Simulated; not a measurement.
# Ga2O3: band edges up the ladder, part 2 of 2

Aim: the gap, band edges and levels at named points of Ga2O3.

unnamed code; DFT PBEsol, scalar-relativistic, plane waves, PAW. Steps at another level of theory say so in their titles or inputs.

## (4) The run at HSE06

File input.yaml:

```yaml
crystal:
  lattice:
    - [2.5001693897, 1.4434734702, 4.4828774105]
    - [-2.5001693897, 1.4434734702, 4.4828774105]
    - [0.0, -2.8869469403, 4.4828774105]
  atoms:
    - { symbol: Ga, position: [0.3557027802, 0.3557027802, 0.3557027802] }
    - { symbol: Ga, position: [0.1442972198, 0.1442972198, 0.1442972198] }
    - { symbol: Ga, position: [0.6442972198, 0.6442972198, 0.6442972198] }
    - { symbol: Ga, position: [0.8557027802, 0.8557027802, 0.8557027802] }
    - { symbol: O, position: [0.5527841071, 0.9472158929, 0.25] }
    - { symbol: O, position: [0.25, 0.5527841071, 0.9472158929] }
    - { symbol: O, position: [0.9472158929, 0.25, 0.5527841071] }
    - { symbol: O, position: [0.4472158929, 0.0527841071, 0.75] }
    - { symbol: O, position: [0.75, 0.4472158929, 0.0527841071] }
    - { symbol: O, position: [0.0527841071, 0.75, 0.4472158929] }
basis:
  ecutwfc: 420
kpoints:
  mp_grid: { grid: [6, 6, 6] }
  band_path:
    path:
      - [0.0, 0.0, 0.0]
      - [0.5, 0.5, 0.5]
      - [0.7642119171, 0.2357880829, 0.5]
      - [0.5, -0.2357880829, 0.2357880829]
      - [0.5, 0.0, 0.0]
      - [0.3678940415, -0.3678940415, 0.0]
      - [0.6321059585, 0.0, 0.3678940415]
      - [0.5, 0.0, 0.5]
      - [0.0, 0.166667, -0.166667]
    npoints: 1
hamiltonian:
  xc: hse06
scf:
  occupations: { method: fixed }
  n_extra_bands: 8
output:
  eigenvalues: true
```

On the command line:

```sh
> dft run input.yaml --threads 4 --pin off --max-ram 10240MiB --backend cpu --events-out ev --progress --plain --runs-dir out
```

What it wrote:

```text
Warning: RAYON_NUM_THREADS=4 ignored (pool sized by the plan → 4); use --threads N
scf.n_extra_bands = 8 over 44 filled bands (N_el = 88.0): the run solves 52 bands
Engine: dft, x86_64-unknown-linux-gnu
Pseudopotentials: kind: paw
Pseudopotential: Ga, paw, valence charge 13, recommended cutoff 420 eV (normal), Ga.paw
Pseudopotential: O, paw, valence charge 6, recommended cutoff 420 eV (normal), O.paw
Functional definition: HSE06
  parameter a = 0.25
  parameter omega = 0.11/bohr
  exchange = pbe_x - a*pbe_x_sr(omega) + a*exact_x_sr(omega)
  correlation = pbe_c
davidson cushion auto → on  (no smearing: the cushion is to keep the highest requested band from converging to the state above it; pin scf.eigensolver.cushion to override)
Crystal: 10 atoms, lattice volume = 97.070 Å³
Basis set: ecut = 420 eV, 1899 PW (Γ)
Bands: 52, of which v1, the nominal top of the filled ones, is band 44 counted from 1 (43 counted from 0)
Symmetry: 12 space group operations
Space group: R-3c (ITA 167), of the structure as read, at distance tolerance 4.6e-5 Å
k-points: 32 of 216
Non-local potential: Ga, projectors of the file, l = 0: 2, l = 1: 2, l = 2: 3, l = 3: 1
Non-local potential: O, projectors of the file, l = 0: 2, l = 1: 2, l = 2: 1
PAW form: soft (Blöchl's): semilocal exchange-correlation on the pseudo side does not see the compensation charge
PAW frozen core: Ga, regenerated for the run's functional, and the local potential with it (the file was generated under x = pbe(κ = 0.804, μ = 0.2195149727645171), c = pbe(β = 0.06672455060314922))
PAW frozen core: O, regenerated for the run's functional, and the local potential with it (the file was generated under x = pbe(κ = 0.804, μ = 0.2195149727645171), c = pbe(β = 0.06672455060314922))
PAW one-centre angular grid: Ga, 590 points (default); XC on 64 Gauss nodes
PAW one-centre angular grid: O, 110 points (default); XC on 96 Gauss nodes
Initial density: superposition of atomic densities (neutral atoms: chi_scale 0, normalization atom), corrected by the library's trained network
Initial wavefunctions: pseudopotential atomic-orbital guess
Functional: x = pbe(κ = 0.804, μ = 0.2195149727645171), c = pbe(β = 0.06672455060314922), warm-up for x = pbe(κ = 0.804, μ = 0.2195149727645171) + 0.25 (exact − pbe) at short range (hse, ω = 0.20786987370883472 Å⁻¹), c = pbe(β = 0.06672455060314922); HSE06 as pw.x's `hse` composes it (authors' and Libxc's form: `xc: wpbeh`)
SCF iter   1: F=—  HF=-18539.753802 eV  |F-HF|=—  |Δ(HF+E_count)|=         —  Δρ=1.15e-3  dr2=3.89e-4  ethr=1.77e-3  ⟨swp⟩=2.0  Hψ=11154  notcnv=0
preconditioner: auto → none  [insulator: Δε(μ)=2.770 eV  Ē_g=17.459 eV  n_scr=26 (ndim 8)  ℏωp=35.4 eV  f_vac=0.015]
SCF iter   2: F=-18539.755238 eV  HF=-18539.754926 eV  |F-HF|=3.12e-4  |Δ(HF+E_count)|=   1.12e-3  Δρ=5.86e-4  dr2=9.60e-5  ethr=4.42e-7  ⟨swp⟩=5.2  Hψ=6638  notcnv=0  defer=2
SCF 1 stopped early in 2 iterations: F = -18539.755238 eV  dr2 = 9.60e-5
Initial density: handed on by an earlier stage of this run
Initial wavefunctions: those handed on with the density
Functional: x = pbe(κ = 0.804, μ = 0.2195149727645171) + 0.25 (exact − pbe) at short range (hse, ω = 0.20786987370883472 Å⁻¹), c = pbe(β = 0.06672455060314922); HSE06 as pw.x's `hse` composes it (authors' and Libxc's form: `xc: wpbeh`)
Exchange kernel: α = 0.2500, screened, ω = 0.2079 Å⁻¹, Wigner–Seitz truncation, v(0) = 1046.9289 eV·Å³, q-mesh 6×6×6, nearest image of the exchange supercell L = 30.00 Å, pair-density grid 24×24×24, without the augmentation charges, whose exchange is taken in its separable form by FFT convolution over the k-point mesh (sized by the pseudopotential files, 30×30×30 at the most), smooth part of the exact exchange by density-matrix convolution
Frozen-core exchange: fock
SCF iter   1: F=—  HF=-18541.162443 eV  |F-HF|=—  |Δ(HF+E_count)|=         —  Δρ=1.78e-2  dr2=1.24e-1  ethr=1.09e-6  ⟨swp⟩=7.4  Hψ=8968  notcnv=0
preconditioner: auto → none  [insulator: Δε(μ)=4.479 eV  Ē_g=20.659 eV  n_scr=26 (ndim 8)  ℏωp=35.4 eV  f_vac=0.015]
SCF iter   2: F=—  HF=-18541.110231 eV  |F-HF|=—  |Δ(HF+E_count)|=   5.22e-2  Δρ=6.06e-3  dr2=1.70e-2  ethr=1.09e-6  ⟨swp⟩=4.0  Hψ=7003  notcnv=0
SCF iter   3: F=—  HF=-18541.157295 eV  |F-HF|=—  |Δ(HF+E_count)|=   4.71e-2  Δρ=4.43e-3  dr2=7.78e-3  ethr=1.09e-6  ⟨swp⟩=4.1  Hψ=6911  notcnv=0
SCF iter   4: F=—  HF=-18541.155500 eV  |F-HF|=—  |Δ(HF+E_count)|=   1.79e-3  Δρ=1.18e-3  dr2=4.87e-4  ethr=1.09e-6  ⟨swp⟩=3.0  Hψ=5318  notcnv=0
SCF iter   5: F=—  HF=-18541.156195 eV  |F-HF|=—  |Δ(HF+E_count)|=   6.95e-4  Δρ=6.13e-4  dr2=2.76e-4  ethr=4.70e-7  ⟨swp⟩=3.7  Hψ=4482  notcnv=0
SCF iter   6: F=-18541.156088 eV  HF=-18541.156127 eV  |F-HF|=3.90e-5  |Δ(HF+E_count)|=   6.74e-5  Δρ=2.19e-4  dr2=5.19e-5  ethr=3.03e-7  ⟨swp⟩=3.0  Hψ=4656  notcnv=0
SCF 2 stopped early in 6 iterations: F = -18541.156088 eV  dr2 = 5.19e-5
hybrid outer 1: dexx = +5.168e-2 eV, tail = 2.78e-4 eV
Exchange kernel: α = 0.2500, screened, ω = 0.2079 Å⁻¹, Wigner–Seitz truncation, v(0) = 1046.9289 eV·Å³, q-mesh 6×6×6, nearest image of the exchange supercell L = 30.00 Å, pair-density grid 24×24×24, without the augmentation charges, whose exchange is taken in its separable form by FFT convolution over the k-point mesh (sized by the pseudopotential files, 30×30×30 at the most), smooth part of the exact exchange by density-matrix convolution
Frozen-core exchange: fock
SCF iter   1: F=—  HF=-18541.154300 eV  |F-HF|=—  |Δ(HF+E_count)|=         —  Δρ=1.08e-4  dr2=1.23e-5  ethr=1.58e-6  ⟨swp⟩=3.0  Hψ=3903  notcnv=0
preconditioner: auto → none  [insulator: Δε(μ)=4.532 eV  Ē_g=20.585 eV  n_scr=26 (ndim 8)  ℏωp=35.4 eV  f_vac=0.019]
iter 2 solved again at ethr=4.64e-10 eV; its pass at ethr=1.05e-8 eV (dr2=4.08e-7 eV) is discarded
SCF iter   2: F=—  HF=-18541.154306 eV  |F-HF|=—  |Δ(HF+E_count)|=   5.17e-6  Δρ=3.10e-5  dr2=1.05e-6  ethr=4.64e-10  ⟨swp⟩=2.0  Hψ=9995  notcnv=0
SCF iter   3: F=—  HF=-18541.154310 eV  |F-HF|=—  |Δ(HF+E_count)|=   4.50e-6  Δρ=2.73e-5  dr2=4.94e-7  ethr=4.64e-10  ⟨swp⟩=4.8  Hψ=6420  notcnv=0  defer=3
SCF iter   4: F=-18541.154310 eV  HF=-18541.154310 eV  |F-HF|=3.04e-9  |Δ(HF+E_count)|=   1.77e-7  Δρ=3.26e-6  dr2=8.64e-9  ethr=4.64e-10  ⟨swp⟩=3.0  Hψ=4514  notcnv=0
SCF 3 converged in 4 iterations: F = -18541.154310 eV  dr2 = 8.64e-9
hybrid outer 2: dexx = +4.154e-6 eV, tail = 7.63e-8 eV, Δε = 4.84e-3 eV (about 1.03e-4 eV left of the loop's levels)
NSCF: frozen V_eff on 9 k-points
hybrid SCF converged: 2 outer / 10 inner (+2 warm-up), last move |dexx| = 4.15e-6 eV, tail = 7.63e-8 eV
Stability not checked: this state was not tested for a lower state beside it, because the functional holds exact exchange (a hybrid, or Hartree-Fock), whose exchange loop this test does not read (fock_operator; see scf.lower_state_search)
Free energy (F): -18541.154309 eV
Frozen-core exchange: fock
Harris-Foulkes:  -18541.154309 eV  (|F-HF|=3.04e-9)
Internal energy: -18541.154309 eV  (E = F + TS)
E sigma→0 (E₀):  -18541.154309 eV
Fermi energy:    7.907331 eV
--- Per-component energies (eV) ---
  E_band       = -202.475633
  E_kinetic    = 1526.000123
  E_local      = -8546.426544  (includes V_loc(G=0)·N_el)
  E_nonlocal   = 2022.821117
  E_hartree    = 3877.020503
  E_xc         = -571.556359
  E_vxc        = -629.847065  (∫ρ·V_xc dr)
  E_exx        = -311.726557  (= α·E_x^exact, valence–valence)
  E_paw        = -8786.223032  (= ΣΔE_a)
  E_vpaw       = -1705.631809  (= ΣTr[D̂ρ^β])
  E_aug_tail   = 0.014442  (compensation charges beyond the density's cutoff)
  E_ewald      = -7751.367029
  E_core_change = 0.289025  (= ΣΔE_core)
  E_smearing   = -0.000000  (= −TS)
  E_closure    = 0.000000  (closes the sum)
  Σ components = -18541.154309   (vs F -18541.154309, Δ=0.00e0)
--- Band table (eV; the first three rows and the last of 32) ---
  k-point 0: bands = ["-12.6357", "-10.6917", "-10.6917", "-10.5783", "-10.5783", "-10.5683", "-6.7588", "-6.7588", "-6.6805", "-6.6805", "-6.5654", "-6.5154", "-6.4815", "-6.4815", "-6.4618", "-6.4618", "-6.4172", "-6.4172", "-6.3382", "-6.3360", "-6.3360", "-6.3074", "-6.0800", "-6.0800", "-5.4151", "-5.4151", "0.3922", "1.1141", "2.3920", "2.3920", "3.4545", "3.9107", "4.0402", "4.0402", "4.4079", "6.9407", "6.9407", "7.2910", "7.2910", "7.5824", "7.5824", "7.6216", "7.6595", "7.6595", "12.4399", "16.5933", "16.5975", "18.9267", "20.0569", "20.0569", "20.4675", "20.8534"]
  k-point 1: bands = ["-12.5064", "-10.7579", "-10.6892", "-10.6871", "-10.5988", "-10.5498", "-6.7440", "-6.7326", "-6.6687", "-6.6658", "-6.5680", "-6.5279", "-6.4830", "-6.4755", "-6.4685", "-6.4653", "-6.4251", "-6.4176", "-6.3529", "-6.3403", "-6.3346", "-6.2524", "-6.1202", "-6.0738", "-5.5324", "-5.4532", "0.5629", "1.0629", "2.0098", "2.9202", "3.0711", "3.8637", "4.4993", "4.7511", "5.0417", "6.1755", "6.7883", "6.8350", "7.1212", "7.2969", "7.3828", "7.4938", "7.7213", "7.8230", "13.2619", "16.4799", "17.0009", "18.5207", "19.1963", "19.7527", "20.8771", "20.8899"]
  k-point 2: bands = ["-12.1461", "-11.1262", "-10.7131", "-10.6838", "-10.6330", "-10.5816", "-6.6956", "-6.6903", "-6.6486", "-6.6308", "-6.5785", "-6.5396", "-6.5105", "-6.5003", "-6.4726", "-6.4562", "-6.4355", "-6.4125", "-6.3746", "-6.3401", "-6.3311", "-6.2310", "-6.0841", "-6.0414", "-5.7552", "-5.5898", "0.8685", "1.4154", "1.4617", "2.9624", "3.6623", "4.4279", "4.6331", "5.3006", "5.6650", "5.7698", "6.1648", "6.1687", "6.9030", "6.9676", "7.1378", "7.2524", "7.6922", "7.8365", "14.8385", "16.3347", "17.0345", "17.6837", "19.0397", "19.3592", "20.7439", "21.2942"]
  k-point 31: bands = ["-11.7216", "-11.7216", "-10.6382", "-10.6382", "-10.6382", "-10.6382", "-6.6835", "-6.6835", "-6.6835", "-6.6835", "-6.6136", "-6.6136", "-6.4931", "-6.4931", "-6.4931", "-6.4931", "-6.3573", "-6.3573", "-6.3573", "-6.3573", "-6.2750", "-6.2750", "-5.8337", "-5.8337", "-5.8337", "-5.8337", "1.4732", "1.4732", "3.3782", "3.3782", "3.7875", "3.7875", "3.7875", "3.7875", "5.2868", "5.2868", "6.3375", "6.3375", "6.3375", "6.3375", "7.6025", "7.6025", "7.6025", "7.6025", "15.6320", "15.6320", "17.8349", "17.8349", "19.4034", "19.4034", "21.5361", "21.5361"]
```

Wall time 2.4 min (4 threads of Intel Xeon 6975P-C (Granite Rapids), shared host); peak memory 4.6 GiB.

Levels at named points, in eV from the top of the last band filled by count:

```csv
point,band 42,band 43,band 44,band 45,band 46,band 47
Γ,-0.29,-0.25,-0.25,4.53,8.69,8.69
T,-0.30,-0.30,-0.30,7.72,7.72,9.93
H_2,-0.62,-0.35,-0.35,8.68,8.68,9.27
H_0,-0.62,-0.35,-0.35,8.68,8.68,9.27
L,-1.05,-0.17,-0.17,8.35,8.35,8.68
S_0,-0.53,-0.50,-0.18,8.45,8.57,9.17
S_2,-0.53,-0.50,-0.18,8.45,8.57,9.17
F,-0.68,-0.25,-0.16,8.51,8.75,9.60
top*,-0.29,-0.20,0.00,6.36,8.36,9.42
```

* Points where the relaxation's level has its edges, typed into the path; another level's edges can lie beside them.

## (5) The ladder

```csv
level,k mesh,gap (eV),least direct gap (eV),top at,bottom at,CPU time (s)
PBEsol on the hybrid's mesh,6×6×6,2.70,2.95,"(0.00, 0.17, -0.17)",Γ,6.2
HSE06,6×6×6,4.53,4.78,"(0.00, 0.17, -0.17)",Γ,520
```

Gaps are by band count over the mesh and the named points; a gap of 0 means that the bands overlap or touch.

## (6) Summary of results

This closing draws on all 2 parts.

| quantity | value |
| --- | --- |
| gap, HSE06 | 4.53 eV, indirect |

In words: At HSE06 the gap is 4.53 eV, from (0.00, 0.17, -0.17) to Γ.
